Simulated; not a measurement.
**S: what changed settings do**

The task: vary one input for S at random, run each variation, and where one fails, undo its changes one group at a time.

Computed with an electronic-structure code (DFT PBE, scalar-relativistic, plane waves, PAW for the reference; the trials change it, as their inputs show, unless a step's input says otherwise).

## (1) The structure to begin with

The structure is tetragonal, space group P4_2/mnm (No. 136). Conventional cell: a = 5.678 Å, b = 5.678 Å, c = 2.950 Å, α = 90.00°, β = 90.00°, γ = 90.00°. S (site symmetry m2m) has 1 S at 1.87 Å as nearest neighbours.

As a file:

```
CELL_PARAMETERS angstrom
5.67805 0.00000 0.00000
0.00000 5.67805 0.00000
0.00000 0.00000 2.94962
ATOMIC_POSITIONS crystal
S 0.88339 0.88339 0.50000
S 0.11661 0.11661 0.50000
S 0.38339 0.61661 0.00000
S 0.61661 0.38339 0.00000
```

The structure comes from the Materials Project (structure only); it is used as listed.

## (2) Reference input and run

File input.yaml:

```yaml
crystal:
  lattice:
    - [5.67805379, 0.0, 0.0]
    - [0.0, 5.67805379, 0.0]
    - [0.0, 0.0, 2.94961558]
  atoms:
    - { symbol: S, position: [0.88339138, 0.88339138, 0.5] }
    - { symbol: S, position: [0.11660862, 0.11660862, 0.5] }
    - { symbol: S, position: [0.38339138, 0.61660862, 0.0] }
    - { symbol: S, position: [0.61660862, 0.38339138, 0.0] }
basis:
  ecutwfc: 420
kpoints:
  mp_grid: { grid: [4, 4, 6] }
hamiltonian:
  xc: pbe
scf:
  occupations: { method: gaussian, width: 0.1 }
output:
  forces: true
  stress: true
  eigenvalues: true
```

The run is started by

```
$ dft run input.yaml --threads 1 --pin off --max-ram 1331MiB --backend cpu --events-out ev --progress --plain --runs-dir out
```

The program printed, shortened:

```text
Warning: RAYON_NUM_THREADS=1 ignored (pool sized by the plan → 1); use --threads N
[...]
Pseudopotentials: kind: paw
Pseudopotential: S, paw, valence charge 6, recommended cutoff 420 eV (normal), S.paw
Functional definition: PBE
[...]
Crystal: 4 atoms, lattice volume = 95.096 Å³
Basis set: ecut = 420 eV, 1877 PW (Γ), exchange–correlation on 80×80×40 points (8 copies of the dense FFT grid, shifted against one another)
Bands: 16, of which v1, the nominal top of the filled ones, is band 12 counted from 1 (11 counted from 0)
Symmetry: 16 space group operations
Space group: P42/mnm (ITA 136), of the structure as read, at distance tolerance 4.6e-5 Å
k-points: 24 of 96
[...]
SCF iter   1: F=—  HF=-3606.988401 eV  |F-HF|=—  |Δ(HF+E_count)|=         —  Δρ=1.21e-2  dr2=1.26e-1  ethr=1.77e-3  ⟨swp⟩=5.4  Hψ=2191  notcnv=0
[...]
SCF iter   7: F=-3606.934718 eV  HF=-3606.934718 eV  |F-HF|=3.74e-8  |Δ(HF+E_count)|=   3.71e-6  Δρ=4.70e-6  dr2=1.68e-8  ethr=4.17e-10  ⟨swp⟩=4.0  Hψ=1873  notcnv=0
[...]
SCF converged after 7 iterations
Free energy (F): -3606.934718 eV
[...]
E sigma→0 (E₀):  -3606.928067 eV
Entropy (-TS):   -0.013301 eV (-3.325 meV/atom)
Fermi energy:    4.258817 eV
[...]
--- Forces (eV/Å), atoms counted from 1 ---
  atom   1  S     -0.59494112    -0.59494112     0.00000000
  atom   2  S      0.59494112     0.59494112     0.00000000
  atom   3  S     -0.59494112     0.59494112     0.00000000
  atom   4  S      0.59494112    -0.59494112     0.00000000
[...]
--- Stress (GPa, compression-positive) ---
        3.392847       0.000000       0.000000
        0.000000       3.392847       0.000000
        0.000000       0.000000       0.420715
  P = ⅓ Tr σ = 2.4021 GPa (24.021 kbar)
--- Band table (eV; the first three rows and the last of 24) ---
  k-point 0: bands = ["-12.5631", "-12.0169", "-6.6608", "-6.6608", "-1.3416", "-0.8518", "-0.2376", "-0.2376", "1.7383", "2.9241", "3.4117", "5.0259", "6.8451", "6.8451", "8.7764", "8.7764"]
[...]
```

It took 11 s on 1 thread of an x86-64 CPU, shared host; peak memory 0.34 GiB.

This run gives -901.7320 eV/atom at zero smearing, pressure 2.40 GPa, largest force 0.841 eV/Å and no gap on the mesh.

Settings here are deliberately varied, not converged. Energies are extrapolated to zero smearing. Many trials also carry a cap on SCF cycles, which stays when other changes are undone.

## (3) Trial 1

File input.yaml:

```yaml
crystal:
  lattice:
    - [5.5798377819, 0.0, 0.0]
    - [0.0, 5.5798377819, 0.0]
    - [0.0, 0.0, 2.8985946706]
  atoms:
    - { symbol: S, position: [0.88339138, 0.88339138, 0.5] }
    - { symbol: S, position: [0.11660862, 0.11660862, 0.5] }
    - { symbol: S, position: [0.38339138, 0.61660862, 0.0] }
    - { symbol: S, position: [0.61660862, 0.38339138, 0.0] }
basis:
  ecutwfc: "8 Ha"
kpoints:
  mp_grid: { kspacing: 1.2 }
hamiltonian:
  xc: r2scan
scf:
  occupations: { method: gaussian, width: 0.1 }
  n_extra_bands: 20
  mixing: { algorithm: msr1, beta: 0.66 }
  max_iter: 40
output:
  forces: true
  stress: true
  eigenvalues: true
```

The run is started by

```
$ dft run input.yaml --threads 1 --pin off --max-ram 1331MiB --backend cpu --events-out ev --progress --plain --runs-dir out
```

The program printed, shortened:

```text
Warning: basis.ecutwfc = 217.691089967904 eV is below the records' recommended 500 eV, and the density's cutoff is lower with it unless basis.ecutrho_ratio is high enough to keep the records' density cutoff: compare with a run at a higher cutoff
Warning: RAYON_NUM_THREADS=1 ignored (pool sized by the plan → 1); use --threads N
scf.n_extra_bands = 20 over 12 filled bands (N_el = 24.0): the run solves 32 bands
[...]
Pseudopotentials: kind: paw
Pseudopotential: S, paw, valence charge 6, recommended cutoff 500 eV (meta_gga), S.paw
Functional definition: r2SCAN
[...]
Crystal: 4 atoms, lattice volume = 90.247 Å³
Basis set: ecut = 217.691089967904 eV, 687 PW (Γ), exchange–correlation on 108×108×60 points (64 copies of the dense FFT grid, shifted against one another)
Bands: 32, of which v1, the nominal top of the filled ones, is band 12 counted from 1 (11 counted from 0)
Symmetry: 16 space group operations
Space group: P42/mnm (ITA 136), of the structure as read, at distance tolerance 4.5e-5 Å
k-points: 2
[...]
SCF iter   1: F=—  HF=-3622.010092 eV  |F-HF|=—  |Δ(HF+E_count)|=         —  Δρ=1.93e-2  dr2=1.89e-1  dr2_τ=1.03e-1  ethr=1.77e-3  ⟨swp⟩=5.5  Hψ=299  notcnv=0  defer=21
[...]
SCF iter   6: F=-3622.023492 eV  HF=-3622.023492 eV  |F-HF|=4.17e-8  |Δ(HF+E_count)|=   1.84e-6  Δρ=6.78e-6  dr2=4.67e-8  dr2_τ=9.25e-10  ethr=4.17e-10  ⟨swp⟩=10.5  Hψ=394  notcnv=0
[...]
SCF converged after 6 iterations
Free energy (F): -3622.023492 eV
[...]
E sigma→0 (E₀):  -3621.995282 eV
Entropy (-TS):   -0.056419 eV (-14.105 meV/atom)
Fermi energy:    4.576399 eV
[...]
--- Forces (eV/Å), atoms counted from 1 ---
  atom   1  S     -1.15620775    -1.15620775     0.00000000
  atom   2  S      1.15620775     1.15620775     0.00000000
  atom   3  S     -1.15620775     1.15620775     0.00000000
  atom   4  S      1.15620775    -1.15620775     0.00000000
[...]
--- Stress (GPa, compression-positive) ---
        0.803626       0.000000       0.000000
        0.000000       0.803626       0.000000
        0.000000       0.000000      11.204755
  P = ⅓ Tr σ = 4.2707 GPa (42.707 kbar)
--- Band table (eV) ---
[...]
```

Run time: 3.9 s. Hardware: 1 thread of an x86-64 CPU, shared host; peak memory 0.31 GiB.

The run converges in 6 SCF iterations on 2 irreducible k-points: pressure 4.27 GPa, largest force 1.635 eV/Å, no gap on the mesh. It warns that the cutoff lies under the recommended one.

## (4) Trial 2

input.yaml: that of step 2 with these lines changed.

```diff
@@ -16,4 +16,5 @@
   xc: pbe
+  dispersion: d4
 scf:
-  occupations: { method: gaussian, width: 0.1 }
+  occupations: { method: fermi_dirac }
 output:
```

The run is started by

```
$ dft run input.yaml --threads 1 --pin off --max-ram 1331MiB --backend cpu --events-out ev --progress --plain --runs-dir out
```

The program printed, shortened:

```text
[...]
SCF converged after 7 iterations
Free energy (F): -3608.047301 eV
[...]
E sigma→0 (E₀):  -3608.017325 eV
Entropy (-TS):   -0.059951 eV (-14.988 meV/atom)
Fermi energy:    4.185111 eV
[...]
--- Forces (eV/Å), atoms counted from 1 ---
  atom   1  S     -0.60967007    -0.60967007     0.00000000
  atom   2  S      0.60967007     0.60967007     0.00000000
  atom   3  S     -0.60967007     0.60967007     0.00000000
  atom   4  S      0.60967007    -0.60967007     0.00000000
[...]
--- Stress (GPa, compression-positive) ---
        1.598991       0.000000       0.000000
        0.000000       1.598991       0.000000
        0.000000       0.000000      -1.098434
  P = ⅓ Tr σ = 0.6998 GPa (6.998 kbar)
--- Band table (eV; the first three rows and the last of 24) ---
  k-point 0: bands = ["-12.5613", "-12.0150", "-6.6592", "-6.6592", "-1.3402", "-0.8504", "-0.2360", "-0.2360", "1.7397", "2.9256", "3.4133", "5.0276", "6.8466", "6.8466", "8.7779", "8.7779"]
[...]
```

Run time: 6.7 s. Hardware: 1 thread of an x86-64 CPU, shared host; peak memory 0.34 GiB.

The run converges in 7 SCF iterations on 24 irreducible k-points: pressure 0.70 GPa, largest force 0.862 eV/Å, no gap on the mesh.

## (5) Trial 3

input.yaml: that of step 2 with these lines changed.

```diff
@@ -13,3 +13,3 @@
 kpoints:
-  mp_grid: { grid: [4, 4, 6] }
+  mp_grid: { grid: [1, 1, 2] }
 hamiltonian:
@@ -20,3 +20,7 @@
   forces: true
-  stress: true
+  stress: false
   eigenvalues: true
+relax:
+  adjacent_minimum: "off"
+  f_tol: 0.04
+  max_steps: 30
```

The run is started by

```
$ dft run input.yaml --threads 1 --pin off --max-ram 1331MiB --backend cpu --events-out ev --progress --plain --runs-dir out
```

The program printed, shortened:

```text
Warning: RAYON_NUM_THREADS=1 ignored (pool sized by the plan → 1); use --threads N
[...]
Pseudopotentials: kind: paw
Pseudopotential: S, paw, valence charge 6, recommended cutoff 420 eV (normal), S.paw
Functional definition: PBE
[...]
Crystal: 4 atoms, lattice volume = 95.096 Å³
Basis set: ecut = 420 eV, 1877 PW (Γ), exchange–correlation on 80×80×40 points (8 copies of the dense FFT grid, shifted against one another)
Bands: 16, of which v1, the nominal top of the filled ones, is band 12 counted from 1 (11 counted from 0)
Symmetry: 16 space group operations
Space group: P42/mnm (ITA 136), of the structure as read, at distance tolerance 4.6e-5 Å
k-points: 2
[...]
SCF iter   1: F=—  HF=-3607.781180 eV  |F-HF|=—  |Δ(HF+E_count)|=         —  Δρ=1.61e-2  dr2=1.61e-1  ethr=1.77e-3  ⟨swp⟩=5.5  Hψ=179  notcnv=0
[...]
E sigma→0 (E₀):  -3607.732771 eV
Entropy (-TS):   -0.056419 eV (-14.105 meV/atom)
Fermi energy:    4.108605 eV
[...]
--- Forces (eV/Å), atoms counted from 1 ---
  atom   1  S     -0.00136360    -0.00136360     0.00000000
  atom   2  S      0.00136360     0.00136360     0.00000000
  atom   3  S     -0.00136360     0.00136360     0.00000000
  atom   4  S      0.00136360    -0.00136360     0.00000000
[...]
--- Band table (eV) ---
  k-point 0: bands = ["-12.4020", "-11.8190", "-6.7419", "-6.7419", "-1.2840", "-0.8752", "-0.1567", "-0.1567", "1.6520", "3.0170", "3.5283", "4.9694", "6.7672", "6.7672", "8.5758", "8.5758"]
[...]
--- Relaxed structure (3 steps of the walk, 3 accepted, 0 SCFs on fresh bases) ---
  F+E_penalty+E_count = -3607.76098031 eV   max|allowed force component| = 1.364e-3 eV/Å
  atoms:
    - { symbol: S, position: [0.8817096387694355, 0.8817096387694355, 0.5] }
    - { symbol: S, position: [0.1182903612305644, 0.1182903612305644, 0.5] }
    - { symbol: S, position: [0.3817096387694356, 0.6182903612305645, 0.0] }
    - { symbol: S, position: [0.6182903612305645, 0.3817096387694356, 0.0] }
```

Wall time 6.8 s (1 thread of an x86-64 CPU, shared host); peak memory 0.3 GiB.

Relaxation path:

```
step  energy from step 1 (eV/cell)  largest force component (eV/Å)
   1                        0.0000                          0.5753
   2                       -0.0213                          0.0544
   3                       -0.0215                          0.0014
```

Step 1 is the start.

The relaxation ends after 3 steps and 18 SCF iterations, 5.38 meV per atom under its start, at 23.77 Å³/atom: energy 201 meV per atom below the reference, no gap on the mesh.

(Part 1 of 2 ends here.)
